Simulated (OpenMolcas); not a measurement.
# Rh³⁺ among point charges: CASSCF and CASPT2 levels and susceptibility

How does a field of 6 point charges split the states of Rh³⁺, and what χT follows?

Program: OpenMolcas 26.06. Level of theory: state-averaged CASSCF and CASPT2, spin-orbit coupling by RASSI with atomic mean-field integrals. These are calculated values, not measurements, unless marked.

### Step 1. What is computed

```
Species                           : Rh³⁺ (rhodium, Z = 45, 42 electrons)
Basis                             : ANO-RCC-VDZP [6s5p3d1f], 43 functions
Scalar Hamiltonian                : DKH2, point nucleus
Inactive shells                   : 1s 2s 2p 3s 3p 3d 4s 4p
Active space                      : 6 electrons in 5 orbitals (4d)
Some configurations of this space : 4d⁶
Orbitals                          : optimised for each spin and parity, averaged over all roots
```

The outer shells:

4d6
```
4d [↑↓][↑ ][↑ ][↑ ][↑ ]
```

The ion sits among 6 point charges of -0.65 e arranged as an octahedron (Oh), 1.8 Å from the ion.

The work runs as a chain of OpenMolcas steps in one folder; each step below is one input file. Labels, J, g values, rates, χT and fits are worked out afterwards by a script from the matrices that RASSI stores. The input lists half of the charges; inversion (Group=XYZ) makes the rest.

### Step 2. Basis and integrals

a.inp

```
&GATEWAY
Coord
1

Rh 0.0 0.0 0.0
Basis=ANO-RCC-VDZP
Group=XYZ
NoMove
AngMom=0.0 0.0 0.0
AMFI
XField
3 Angstrom 0
1.800000 0.000000 0.000000 -0.650000
0.000000 1.800000 0.000000 -0.650000
0.000000 0.000000 1.800000 -0.650000
&SEWARD
```

On the command line:

```sh
$ OMP_NUM_THREADS=1 MOLCAS_MEM=1689 MOLCAS_PROJECT=a pymolcas a.inp > a.log
```

The program printed:

```text
Basis set label: RH.ANO-RCC...6S5P3D1F.

      Electronic valence basis set:
      ------------------
      Associated Effective Charge  45.000000 au
      Associated Actual Charge     45.000000 au
      Nuclear Model: Point charge

      Shell  nPrim  nBasis  Cartesian Spherical Contaminant
         s      21       6        X
         p      18       5        X
         d      13       3                 X
         f       6       1                 X
                  Relativistic Douglas-Kroll-Hess integrals:
                    - DKH order of Hamiltonian: 2
                    - DKH order of Properties : 0
                  Atomic mean-field integrals
```

### Step 3. CASSCF: quintets of even parity, 5 roots

a.inp

```
&RASSCF
FileOrb=start.orb
Symmetry=1
Spin=5
nActEl=6 0 0
Inactive=9 9
Ras2=5 0
CIRoot=5 5 1
SDav=5
CIMx=300
Iter=120 100
PrWF=0.3
OrbListing=Nothing
MaxOrb=0
>>> COPY $Project.JobIph JOB001
```

start.orb holds the contracted functions of the basis, ordered by shell, or the orbitals of the step before.

The program printed, shortened:

```text
[...]
      Number of active orbitals                  5
[...]
      Spin quantum number                      2.0
[...]
      Active orbitals                            5   0
[...]
      Number of CSFs                             5
      Number of root(s) required                 5
[...]
      Convergence after  8 iterations
[...]
      Natural orbitals and occupation numbers for root  1
      sym 1:   2.000000   1.000000   1.000000   1.000000   1.000000
      Natural orbitals and occupation numbers for root  2
      sym 1:   1.000000   2.000000   1.000000   1.000000   1.000000
      Natural orbitals and occupation numbers for root  3
      sym 1:   2.000000   1.000000   1.000000   1.000000   1.000000
::    RASSCF root number  1 Total energy:  -4781.98066819
::    RASSCF root number  2 Total energy:  -4781.98066819
::    RASSCF root number  3 Total energy:  -4781.98066819
::    RASSCF root number  4 Total energy:  -4781.95758831
::    RASSCF root number  5 Total energy:  -4781.95758831
```

### Step 4. CASSCF: triplets of even parity, 45 roots

a.inp

```
&RASSCF
FileOrb=start.orb
Symmetry=1
Spin=3
nActEl=6 0 0
Inactive=9 9
Ras2=5 0
CIRoot=45 45 1
SDav=45
CIMx=300
Iter=120 100
PrWF=0.3
OrbListing=Nothing
MaxOrb=0
>>> COPY $Project.JobIph JOB002
```

On the command line:

```sh
$ OMP_NUM_THREADS=1 MOLCAS_MEM=1689 MOLCAS_PROJECT=a pymolcas a.inp > a.log
```

The program printed, shortened:

```text
[...]
      Number of active orbitals                  5
[...]
      Spin quantum number                      1.0
[...]
      Active orbitals                            5   0
[...]
      Number of CSFs                            45
      Number of root(s) required                45
[...]
      Convergence after  7 iterations
[...]
      Natural orbitals and occupation numbers for root  1
      sym 1:   1.107724   1.883299   0.171281   1.841437   0.996259
      Natural orbitals and occupation numbers for root  2
      sym 1:   1.291989   1.888087   0.383500   1.657335   0.779089
      Natural orbitals and occupation numbers for root  3
      sym 1:   1.887766   1.279720   0.370693   1.669531   0.792289
::    RASSCF root number  1 Total energy:  -4781.90635875
::    RASSCF root number  2 Total energy:  -4781.90635875
::    RASSCF root number  3 Total energy:  -4781.90635875
[...]
::    RASSCF root number 27 Total energy:  -4781.85116657
::    RASSCF root number 28 Total energy:  -4781.84422752
::    RASSCF root number 29 Total energy:  -4781.84422752
::    RASSCF root number 30 Total energy:  -4781.84422752
```

### Step 5. CASSCF: singlets of even parity, 50 roots

a.inp

```
&RASSCF
FileOrb=start.orb
Symmetry=1
Spin=1
nActEl=6 0 0
Inactive=9 9
Ras2=5 0
CIRoot=50 50 1
SDav=50
CIMx=300
Iter=120 100
PrWF=0.3
OrbListing=Nothing
MaxOrb=0
>>> COPY $Project.JobIph JOB003
```

The program printed, shortened:

```text
[...]
      Number of active orbitals                  5
[...]
      Spin quantum number                      0.0
[...]
      Active orbitals                            5   0
[...]
      Number of CSFs                            50
      Number of root(s) required                50
[...]
      Convergence after  7 iterations
[...]
      Natural orbitals and occupation numbers for root  1
      sym 1:   0.112691   1.924873   1.924873   1.924873   0.112691
      Natural orbitals and occupation numbers for root  2
      sym 1:   0.275721   1.947188   1.186449   1.763389   0.827253
      Natural orbitals and occupation numbers for root  3
      sym 1:   0.980693   1.022391   1.947728   1.926676   0.122512
::    RASSCF root number  1 Total energy:  -4781.88155574
::    RASSCF root number  2 Total energy:  -4781.86648336
::    RASSCF root number  3 Total energy:  -4781.86648336
[...]
::    RASSCF root number 27 Total energy:  -4781.78983199
::    RASSCF root number 28 Total energy:  -4781.78983199
::    RASSCF root number 29 Total energy:  -4781.78123571
::    RASSCF root number 30 Total energy:  -4781.77512268
```

### Step 6. RASSI: spin-orbit coupling between the states

a.inp

```
&RASSI
NrOfJobIphs=3 5 45 50
1 2 3 4 5
1 2 3 4 5 6 7 8 9 10 11 12 13 14 15 16 17 18 19 20 21 22 23 24 25 26 27
28 29 30 31 32 33 34 35 36 37 38 39 40 41 42 43 44 45
1 2 3 4 5 6 7 8 9 10 11 12 13 14 15 16 17 18 19 20 21 22 23 24 25 26 27
28 29 30 31 32 33 34 35 36 37 38 39 40 41 42 43 44 45 46 47 48 49 50
IphNames
JOB001
JOB002
JOB003
EJob
SpinOrbit
DIPRint=1.0
SOCoupling=1000.0
Subsets=2
Property=9
'ANGMOM' 1 'ANGMOM' 2 'ANGMOM' 3 'MLTPL  1' 1 'MLTPL  1' 2 'MLTPL  1' 3
'AMFI' 1 'AMFI' 2 'AMFI' 3
SOProperty=3
'ANGMOM' 1 'ANGMOM' 2 'ANGMOM' 3
```

The program printed:

```text
SPIN-FREE ENERGIES:
  (Shifted by EMIN (a.u.) =      -4781.9806681868)

 SF State       Relative EMIN(au)   Rel lowest level(eV)    D:o, cm**(-1)      L_eff

     1             0.0000000000        0.0000000000              0.0000         2.0
     2             0.0000000000        0.0000000000              0.0000         2.0
     3             0.0000000000        0.0000000000              0.0000         2.0
     4             0.0230798799        0.6280355264           5065.4481         2.0
     5             0.0230798799        0.6280355264           5065.4481         2.0
     6             0.0743094342        2.0220627170          16309.0357         4.2
     7             0.0743094342        2.0220627170          16309.0357         4.2
     8             0.0743094342        2.0220627170          16309.0357         4.2
     9             0.0834283341        2.2702006234          18310.4029         4.6
    10             0.0834283341        2.2702006234          18310.4029         4.6
    11             0.0834283341        2.2702006234          18310.4029         4.6
    12             0.0910671356        2.4780630024          19986.9260         4.4
    13             0.0910671356        2.4780630024          19986.9260         4.4
    14             0.0910671356        2.4780630024          19986.9260         4.4
    51             0.0991124470        2.6969870778          21752.6678         5.0
    16             0.0995145250        2.7079281773          21840.9137         4.8
    15             0.0995145250        2.7079281773          21840.9137         4.8
    18             0.1017170810        2.7678627797          22324.3189         4.1
    19             0.1017170810        2.7678627797          22324.3189         4.1
    17             0.1017170810        2.7678627797          22324.3189         4.1
    21             0.1036300127        2.8199163011          22744.1588         2.8
    22             0.1036300127        2.8199163011          22744.1588         2.8
    20             0.1036300127        2.8199163011          22744.1588         2.8
    52             0.1141848276        3.1071274484          25060.6730         5.4
    53             0.1141848276        3.1071274484          25060.6730         5.4
    54             0.1141848276        3.1071274484          25060.6730         5.4
    23             0.1155946935        3.1454918526          25370.1027         3.3
    24             0.1155946935        3.1454918526          25370.1027         3.3
    25             0.1155946935        3.1454918526          25370.1027         3.3
    26             0.1157032047        3.1484445921          25393.9182         3.0
    27             0.1165652510        3.1719020671          25583.1155         4.2
    28             0.1165652510        3.1719020671          25583.1155         4.2
    29             0.1165652510        3.1719020671          25583.1155         4.2
    31             0.1208311601        3.2879833694          26519.3743         4.2
    30             0.1208311601        3.2879833694          26519.3743         4.2
    55             0.1282523867        3.4899252326          28148.1453         5.9
    56             0.1282523867        3.4899252326          28148.1453         5.9
    57             0.1282523867        3.4899252326          28148.1453         5.9
    32             0.1295016213        3.5239186368          28422.3206         4.0
    34             0.1364406657        3.7127396552          29945.2648         3.5
Eigenvalues of complex Hamiltonian:
   -----------------------------------
  (Shifted by EMIN (a.u.) =      -4781.9806681868)

 SO State       Relative EMIN(au)   Rel lowest level(eV)    D:o, cm**(-1)     J-value

     1            -0.0067462439        0.0000000000              0.0000         2.9
     2            -0.0067462439        0.0000000000              0.0000         3.1
     3            -0.0067462439        0.0000000000              0.0000         3.2
     4            -0.0046278156        0.0576453729            464.9413         2.6
     5            -0.0046278156        0.0576453729            464.9413         3.1
     6            -0.0040220912        0.0741279712            597.8824         1.9
     7            -0.0040220912        0.0741279712            597.8824         3.2
     8            -0.0040220912        0.0741279712            597.8824         3.2
     9            -0.0017915833        0.1348231833           1087.4223         2.7
    10             0.0006216678        0.2004910928           1617.0697         2.0
    11             0.0006216678        0.2004910928           1617.0697         2.5
    12             0.0006216678        0.2004910928           1617.0697         2.0
    13             0.0016217768        0.2277054433           1836.5683         1.7
    14             0.0016217768        0.2277054433           1836.5683         2.1
    15             0.0016217768        0.2277054433           1836.5683         2.1
    16             0.0220338697        0.7831467874           6316.5048         2.4
    17             0.0223544744        0.7918708870           6386.8694         2.2
    18             0.0223544744        0.7918708870           6386.8694         2.2
    19             0.0223544744        0.7918708870           6386.8694         2.1
    20             0.0226534870        0.8000074350           6452.4951         1.8
    21             0.0226534870        0.8000074350           6452.4951         2.2
    22             0.0232663774        0.8166850313           6587.0090         1.4
    23             0.0232663774        0.8166850313           6587.0090         1.9
    24             0.0232663774        0.8166850313           6587.0090         1.9
    25             0.0237857261        0.8308172299           6700.9929         1.5
    26             0.0686702653        2.0521877629          16552.0106         3.4
    27             0.0689398142        2.0595225610          16611.1697         3.1
    28             0.0689398142        2.0595225610          16611.1697         4.2
    29             0.0702034194        2.0939070114          16888.4990         2.6
    30             0.0702034194        2.0939070114          16888.4990         4.1
    31             0.0702034194        2.0939070114          16888.4990         4.1
    32             0.0746659920        2.2153397959          17867.9205         3.5
    33             0.0746659920        2.2153397959          17867.9205         3.8
    34             0.0746659920        2.2153397959          17867.9205         3.8
    35             0.0789786237        2.3326924842          18814.4337         3.6
    36             0.0789786237        2.3326924842          18814.4337         3.0
    37             0.0789786237        2.3326924842          18814.4337         2.9
    38             0.0806765681        2.3788959036          19187.0894         4.6
    39             0.0813918490        2.3983596911          19344.0755         4.3
    40             0.0813918490        2.3983596911          19344.0755         4.3
    41             0.0813918490        2.3983596911          19344.0755         3.8
Weights of the five most important spin-orbit-free states for each spin-orbit state.

 SO State  Total energy (au)           Spin-free states, spin, and weights
 -------------------------------------------------------------------------------------------------------
    1        -0.006746       1 2.0  0.3300    2 2.0  0.3224    3 2.0  0.3202    5 2.0  0.0108   26 1.0  0.0063
    2        -0.006746       3 2.0  0.3410    1 2.0  0.3206    2 2.0  0.3111    4 2.0  0.0091   26 1.0  0.0063
    3        -0.006746       2 2.0  0.3392    1 2.0  0.3220    3 2.0  0.3114    4 2.0  0.0093   26 1.0  0.0063
    4        -0.004628       3 2.0  0.6134    2 2.0  0.1642    1 2.0  0.1572    4 2.0  0.0241    5 2.0  0.0241
    5        -0.004628       1 2.0  0.4660    2 2.0  0.4591    4 2.0  0.0241    5 2.0  0.0241    3 2.0  0.0098
    6        -0.004022       3 2.0  0.8394    2 2.0  0.0524    5 2.0  0.0485    1 2.0  0.0444    8 1.0  0.0016
    7        -0.004022       2 2.0  0.7716    1 2.0  0.1128    3 2.0  0.0518    4 2.0  0.0364    5 2.0  0.0122
    8        -0.004022       1 2.0  0.7791    2 2.0  0.1122    3 2.0  0.0450    4 2.0  0.0364    5 2.0  0.0122
    9        -0.001792       2 2.0  0.2901    1 2.0  0.2901    3 2.0  0.2901    4 2.0  0.0536    5 2.0  0.0536
   10         0.000622       3 2.0  0.4460    1 2.0  0.3112    2 2.0  0.1984    4 2.0  0.0238    5 2.0  0.0080
   11         0.000622       1 2.0  0.4464    2 2.0  0.4452    3 2.0  0.0639    5 2.0  0.0317    8 1.0  0.0027
   12         0.000622       3 2.0  0.4456    2 2.0  0.3119    1 2.0  0.1980    4 2.0  0.0238    5 2.0  0.0080
```

Time for these steps: 19 s (1 thread of Arm Neoverse V2, shared host).

States without spin-orbit coupling:

```
state  degeneracy  E (cm-1)  free-ion L (%)
  5T2           3         0         D (100)
   5E           2      5065         D (100)
  3T1           3     16309          H (63)
  3T2           3     18310          H (76)
  3T1           3     19987          H (67)
  1A1           1     21753          I (48)
   3E           2     21841          H (79)
  3T2           3     22324          G (74)
  3T1           3     22744          P (59)
  1T1           3     25061          I (67)
  3T2           3     25370          F (72)
  3A2           1     25394         F (100)
  3T1           3     25583          H (42)
   3E           2     26519          G (76)
  1T2           3     28148          I (96)
  3A1           1     28422         G (100)
  3T1           3     29945          G (47)
   1E           2     30001          G (67)
  1A1           1     30709          I (49)
  3T2           3     31438          D (92)
  1T2           3     31767          I (72)
  1A2           1     31953          I (98)
  1T1           3     32200          G (66)
   3E           2     34153          D (95)
```

With spin-orbit coupling:

| E (cm-1) | Degeneracy | Label | 2S+1 |
| --- | --- | --- | --- |
| 0.0 | 3 | T2 | 5 |
| 464.9 | 2 | E | 5 |
| 597.9 | 3 | T1 | 5 |
| 1087 | 1 | A1 | 5 |
| 1617 | 3 | T1 | 5 |
| 1837 | 3 | T2 | 5 |
| 6317 | 1 | A2 | 5 |
| 6387 | 3 | T2 | 5 |
| 6452 | 2 | E | 5 |
| 6587 | 3 | T1 | 5 |
| 6701 | 1 | A1 | 5 |
| 16552 | 1 | A1 | 3 |
| 16611 | 2 | E | 3 |
| 16888 | 3 | T2 | 3 |
| 17868 | 3 | T1 | 3 |
| 18814 | 3 | T1 | 3 |
| 19187 | 1 | A2 | 3 |
| 19344 | 3 | T2 | 3 |
| 19551 | 2 | E | 3 |
| 20424 | 2 | E | 3 |
| 20742 | 3 | T1 | 3 |
| 20949 | 3 | T2 | 3 |
| 21410 | 1 | A1 | 3 |
| 22102 | 3 | T1 | 3 |

The table of states holds 24 of 43 computed; the rest, higher up, is left out.

Powder χT (cm³ K/mol): 3.40 at 2 K, 3.42 at 5 K, 3.44 at 10 K, 3.49 at 20 K, 3.64 at 50 K, 3.87 at 100 K, 4.09 at 150 K, 4.27 at 200 K, 4.41 at 250 K, 4.51 at 300 K.

[end of part 1 of 2]
